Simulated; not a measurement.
# CrB2: a scan of the volume, part 2 of 2

This session on CrB2 sets out to follow energy and moments against volume.

DFT PBE, scalar-relativistic, plane waves, PAW. Earlier steps stand in the parts before.

## Step 7: V/V0 = 1.04, start: antiferromagnetic, doubled cell, propagation vector (0, 1/2, 0)

Input file input.yaml:

```yaml
crystal:
  lattice:
    - [3.0090854258, 0.0, 0.0]
    - [-3.0090854259, 5.2118888418, 0.0]
    - [0.0, 0.0, 3.1103993697]
  atoms:
    - { symbol: Cr, position: [0.0, 0.0, 0.0], spin: 3.0 }
    - { symbol: B, position: [0.3333333333, 0.3333333333, 0.5] }
    - { symbol: B, position: [0.6666666667, 0.1666666667, 0.5] }
    - { symbol: Cr, position: [0.0, 0.5, 0.0], spin: -3.0 }
    - { symbol: B, position: [0.3333333333, 0.8333333333, 0.5] }
    - { symbol: B, position: [0.6666666667, 0.6666666667, 0.5] }
basis:
  ecutwfc: 420
kpoints:
  mp_grid: { grid: [18, 9, 14] }
hamiltonian:
  xc: pbe
scf:
  occupations: { method: gaussian, width: 0.1 }
  lower_state_search: "off"
output:
  forces: true
  stress: true
  eigenvalues: true
  populations: true
  write_density: true
  write_potential: true
  elf: true
  volumetric_format: npy
magnetization:
  spin_polarized: true
```

Launch:

```bash
> dft run input.yaml --threads 1 --pin off --max-ram 2560MiB --backend cpu --events-out ev --progress --plain --runs-dir out
```

Log, cut to the lines that bear on the results:

```text
Warning: RAYON_NUM_THREADS=1 ignored (pool sized by the plan → 1); use --threads N
[...]
Pseudopotentials: kind: paw
Pseudopotential: Cr, paw, valence charge 14, recommended cutoff 420 eV (normal), Cr.paw
Pseudopotential: B, paw, valence charge 3, recommended cutoff 420 eV (normal), B.paw
Functional definition: PBE
[...]
Crystal: 6 atoms, lattice volume = 48.780 Å³
Basis set: ecut = 420 eV, 949 PW (Γ), exchange–correlation on 48×90×48 points (8 copies of the dense FFT grid, shifted against one another)
Bands: 29, of which v1, the nominal top of the filled ones, is band 20 counted from 1 (19 counted from 0)
Symmetry: 8 space group operations
Space group: Pmmm (ITA 47), of the structure as read, at distance tolerance 3.7e-5 Å
Magnetic group: BNS 47.255 (UNI 353), of the structure as read, at distance tolerance 3.7e-5 Å
k-points: 400 of 2268
[...]
Starting moments: Σ|m| = 6 μB on 2 of 6 sites
[...]
Entropy (-TS):   -0.016702 eV (-2.784 meV/atom)
Fermi energy:    15.778548 eV
[...]
--- Forces (eV/Å), atoms counted from 1 ---
  atom   1  Cr     0.00000000     0.00000000     0.00000000
  atom   2  B     -0.00000000     0.03183808     0.00000000
  atom   3  B      0.00000000    -0.03187437     0.00000000
  atom   4  Cr     0.00000000     0.00000000     0.00000000
  atom   5  B     -0.00000000     0.03187437     0.00000000
  atom   6  B      0.00000000    -0.03183808     0.00000000
[...]
--- Stress (GPa, compression-positive) ---
      -11.604002       0.000000       0.000000
        0.000000     -15.807227       0.000000
        0.000000       0.000000     -10.394622
  P = ⅓ Tr σ = -12.6020 GPa (-126.020 kbar)
--- Band table (eV; the first three rows and the last of 800) ---
[...]
--- Löwdin populations: 6 sites ---
  site symbol       q [e]    m [muB]
     0     Cr     13.2615     1.5756
     1      B      3.3488     0.0194
     2      B      3.3488    -0.0193
     3     Cr     13.2615    -1.5757
     4      B      3.3488    -0.0193
     5      B      3.3488     0.0194
  spilling = 0.002048 (of n_electrons = 40.000000)
```

Wall time 1.9 min (1 thread of Arm Neoverse V1, shared host); peak memory 0.95 GiB.

Site by site:

```tsv
atom	moment in the atom's sphere (μB)	Löwdin electrons
Cr1	1.41	13.26
B2	0.01	3.35
B3	-0.01	3.35
Cr4	-1.41	13.26
B5	-0.01	3.35
B6	0.01	3.35
```

Density in a lattice plane of the grid's cell (edges 3.01 and 6.02 Å, at 0.500 of the third edge), which holds B.

Ten even steps from '0' (0.19 e/Å³) to '9' (0.83 e/Å³):
```
012579974200
135788864211
468625875333
799548987666
999789998799
766678984599
433357842686
111246877753
000247997421
001358985310
012479974200
135777864211
468624875333
799548987666
999789998799
766678984599
433357852686
111246888753
000247997521
001258985210
```
Columns run along the first of these edges and rows up along the second, over one cell in 12 and 20 even steps from the bottom left corner. Atoms in the plane (fractional): B at (0.33, 0.33), B at (0.67, 0.17), B at (0.33, 0.83), B at (0.67, 0.67).

ELF in the same plane.

Ten even steps from ' ' (0.00) to '@' (0.85):
```
::--++**##%%%%##**==::::
==++**++--::--++**++----
####++..    ==####**++**
@@%%==    --%%@@%%****%%
@@%%++::++%%@@%%++::++%%
@@%%****%%@@%%--    ==%%
##**++**####--    ..++##
==----++****==::--++**++
....::==**##%%%%%%##++--
....--++%%@@@@@@%%++--..
..--++##%%%%%%##**==::..
==++**++--::==****++----
####++..    --####**++**
@@%%==    --%%@@%%****%%
@@%%++::++%%@@%%++::++%%
@@%%****%%@@%%--    ==%%
##**++**####==    ..++##
==----++**++--::--++**++
::::::==**##%%%%##**++--
....--++%%@@@@@@%%++--..
```
Columns run along the first of these edges and rows up along the second, over one cell in 12 and 20 even steps from the bottom left corner. Atoms in the plane (fractional): B at (0.33, 0.33), B at (0.67, 0.17), B at (0.33, 0.83), B at (0.67, 0.67).

Both are smooth fields of the valence electrons: close to the nuclei they are not physical.

Spin density (up less down) in a lattice plane of the grid's cell (edges 3.01 and 6.02 Å, at 0.500 of the third edge), which holds B.

Ten even steps from '0' (-0.02 e/Å³) to '9' (0.02 e/Å³):
```
654322223456
332223222333
111243211111
234664321000
568986431013
799987653356
888888865788
666677767776
334567777654
234567776543
345677776543
667776777666
888756888888
765335678999
531013468986
200012346643
111111234211
333322232223
665432222345
765432223456
```
Columns run along the first of these edges and rows up along the second, over one cell in 12 and 20 even steps from the bottom left corner. Atoms in the plane (fractional): B at (0.33, 0.33), B at (0.67, 0.17), B at (0.33, 0.83), B at (0.67, 0.67).

Maxima of ELF outside the ion cores: 0.86 on the B–B line, 0.9 Å from B.

This run gives -1230.1952 eV/atom at zero smearing, pressure -12.60 GPa, largest force 0.032 eV/Å and no gap on the mesh. Site moments in spheres: Cr +1.41, Cr -1.41 μB; cell moment 0.00 μB.

## Step 8: V/V0 = 1.1, start: antiferromagnetic, doubled cell, propagation vector (0, 1/2, 0)

Edit input.yaml of step 7 so:

```diff
@@ -2,5 +2,5 @@
   lattice:
-    - [3.0090854258, 0.0, 0.0]
-    - [-3.0090854259, 5.2118888418, 0.0]
-    - [0.0, 0.0, 3.1103993697]
+    - [3.065873977, 0.0, 0.0]
+    - [-3.0658739771, 5.3102494978, 0.0]
+    - [0.0, 0.0, 3.1690999545]
   atoms:
@@ -26,6 +26,2 @@
   populations: true
-  write_density: true
-  write_potential: true
-  elf: true
-  volumetric_format: npy
 magnetization:
```

Launch:

```bash
> dft run input.yaml --threads 1 --pin off --max-ram 2560MiB --backend cpu --events-out ev --progress --plain --runs-dir out
```

Log, cut to the lines that bear on the results:

```text
[...]
SCF converged after 13 iterations
Magnetization: 0.0000 μB (20.0000 up, 20.0000 down)
Absolute magnetization: 3.7861 μB (∫|ρ↑−ρ↓|, with the PAW one-centre terms)
Spin contamination: 1.4890 ħ² per cell (⟨S²⟩ above its minimum at these occupations)
Per-site moments (μB) at R_I (Å): [(1.6370236637889453, 0.979979944391524), (0.009405823328664228, 0.7301593058711072), (-0.009406683292542128, 0.7301593058711072), (-1.636998780396934, 0.979979944391524), (-0.009406683292542095, 0.7301593058711073), (0.009405823328664187, 0.7301593058711073)]
Free energy (F): -7380.867521 eV
[...]
E sigma→0 (E₀):  -7380.859494 eV
Entropy (-TS):   -0.016055 eV (-2.676 meV/atom)
Fermi energy:    14.749971 eV
[...]
--- Forces (eV/Å), atoms counted from 1 ---
  atom   1  Cr     0.00000000     0.00000000     0.00000000
  atom   2  B     -0.00000000     0.06083148     0.00000000
  atom   3  B      0.00000000    -0.06082750     0.00000000
  atom   4  Cr     0.00000000     0.00000000     0.00000000
  atom   5  B     -0.00000000     0.06082750     0.00000000
  atom   6  B      0.00000000    -0.06083148     0.00000000
[...]
--- Stress (GPa, compression-positive) ---
      -22.226021       0.000000       0.000000
        0.000000     -27.014592       0.000000
        0.000000       0.000000     -17.983712
  P = ⅓ Tr σ = -22.4081 GPa (-224.081 kbar)
--- Band table (eV; the first three rows and the last of 800) ---
[...]
--- Löwdin populations: 6 sites ---
  site symbol       q [e]    m [muB]
     0     Cr     13.2342     1.8266
     1      B      3.3625     0.0237
     2      B      3.3625    -0.0237
     3     Cr     13.2341    -1.8265
     4      B      3.3625    -0.0237
     5      B      3.3625     0.0237
  spilling = 0.002039 (of n_electrons = 40.000000)
```

Wall time 1.9 min (1 thread of Arm Neoverse V1, shared host); peak memory 0.99 GiB.

Read-out: -1230.1432 eV/atom at zero smearing, pressure -22.41 GPa, largest force 0.061 eV/Å and no gap on the mesh. Site moments in spheres: Cr +1.64, Cr -1.64 μB; cell moment 0.00 μB.

## Step 9: V/V0 = 1.18, start: antiferromagnetic, doubled cell, propagation vector (0, 1/2, 0)

Edit input.yaml of step 8 so:

```diff
@@ -2,5 +2,5 @@
   lattice:
-    - [3.065873977, 0.0, 0.0]
-    - [-3.0658739771, 5.3102494978, 0.0]
-    - [0.0, 0.0, 3.1690999545]
+    - [3.1384658439, 0.0, 0.0]
+    - [-3.138465844, 5.4359822995, 0.0]
+    - [0.0, 0.0, 3.2441359421]
   atoms:
```

Launch:

```bash
> dft run input.yaml --threads 1 --pin off --max-ram 2560MiB --backend cpu --events-out ev --progress --plain --runs-dir out
```

Log, cut to the lines that bear on the results:

```text
[...]
SCF converged after 14 iterations
an eigenvalue changed by more than its tolerance at an iteration that met the thresholds in force, so the SCF went on 1 time: the last check found none over its tolerance
Magnetization: -0.0002 μB (19.9999 up, 20.0001 down)
Absolute magnetization: 4.4107 μB (∫|ρ↑−ρ↓|, with the PAW one-centre terms)
Spin contamination: 1.7935 ħ² per cell (⟨S²⟩ above its minimum at these occupations)
Per-site moments (μB) at R_I (Å): [(1.910811514681322, 1.0031833030992645), (0.012272506098508528, 0.7474475661017957), (-0.012264536886926147, 0.7474475661017957), (-1.9109753040203423, 1.0031833030992645), (-0.012264536886926254, 0.7474475661017957), (0.012272506098508698, 0.7474475661017957)]
Free energy (F): -7380.229099 eV
[...]
E sigma→0 (E₀):  -7380.220966 eV
Entropy (-TS):   -0.016266 eV (-2.711 meV/atom)
Fermi energy:    13.544696 eV
[...]
--- Forces (eV/Å), atoms counted from 1 ---
  atom   1  Cr     0.00000000     0.00000000     0.00000000
  atom   2  B     -0.00000000     0.10400051     0.00000000
  atom   3  B      0.00000000    -0.10406911     0.00000000
  atom   4  Cr     0.00000000     0.00000000     0.00000000
  atom   5  B     -0.00000000     0.10406911     0.00000000
  atom   6  B      0.00000000    -0.10400051     0.00000000
[...]
--- Stress (GPa, compression-positive) ---
      -32.829158       0.000000      -0.000000
        0.000000     -37.012056       0.000000
       -0.000000       0.000000     -24.468794
  P = ⅓ Tr σ = -31.4367 GPa (-314.367 kbar)
--- Band table (eV; the first three rows and the last of 800) ---
[...]
--- Löwdin populations: 6 sites ---
  site symbol       q [e]    m [muB]
     0     Cr     13.2005     2.1212
     1      B      3.3791     0.0315
     2      B      3.3791    -0.0315
     3     Cr     13.2005    -2.1214
     4      B      3.3791    -0.0315
     5      B      3.3791     0.0315
  spilling = 0.002070 (of n_electrons = 40.000000)
```

Run time: 2.2 min. Hardware: 1 thread of Arm Neoverse V1, shared host; peak memory 1 GiB.

Read-out: -1230.0368 eV/atom at zero smearing, pressure -31.44 GPa, largest force 0.104 eV/Å and no gap on the mesh. Site moments in spheres: Cr +1.91, Cr -1.91 μB; cell moment 0.00 μB.

## Step 10: Summary: the volume

The cell is scaled evenly at fixed fractional positions; V0 is the volume of the base cell. Start: antiferromagnetic, doubled cell, propagation vector (0, 1/2, 0). Site moments are spin moments in atom-centred spheres that scale with the neighbour distance.

```tsv
V/V0	energy above the lowest (meV/atom)	pressure (GPa)	cell moment (μB)	site moments (μB)
0.80	311	83.3	0.00	Cr +0.63, Cr -0.63
0.86	123	46.7	0.00	Cr +0.79, Cr -0.79
0.92	27.6	20.1	0.00	Cr +0.96, Cr -0.96
0.96	2.03	6.7	0.00	Cr +1.10, Cr -1.10
1.00	0.00	-4.1	0.00	Cr +1.24, Cr -1.24
1.04	16.7	-12.6	0.00	Cr +1.41, Cr -1.41
1.10	68.6	-22.4	0.00	Cr +1.64, Cr -1.64
1.18	175	-31.4	0.00	Cr +1.91, Cr -1.91
```

## Step 11: What came out

The summary covers parts 1 to 2.

| quantity | value |
| --- | --- |
| lowest point, start “antiferromagnetic, doubled cell, propagation vector (0, 1/2, 0)” | V/V0 = 1.00 |

**Reading.** For the start “antiferromagnetic, doubled cell, propagation vector (0, 1/2, 0)” the lowest point lies at V/V0 = 1.00. The pressure passes through zero near V/V0 = 0.985, about 7.70 Å³/atom. The largest site moment goes from 0.63 μB at the smallest volume to 1.91 μB at the largest, growing as the bands narrow.
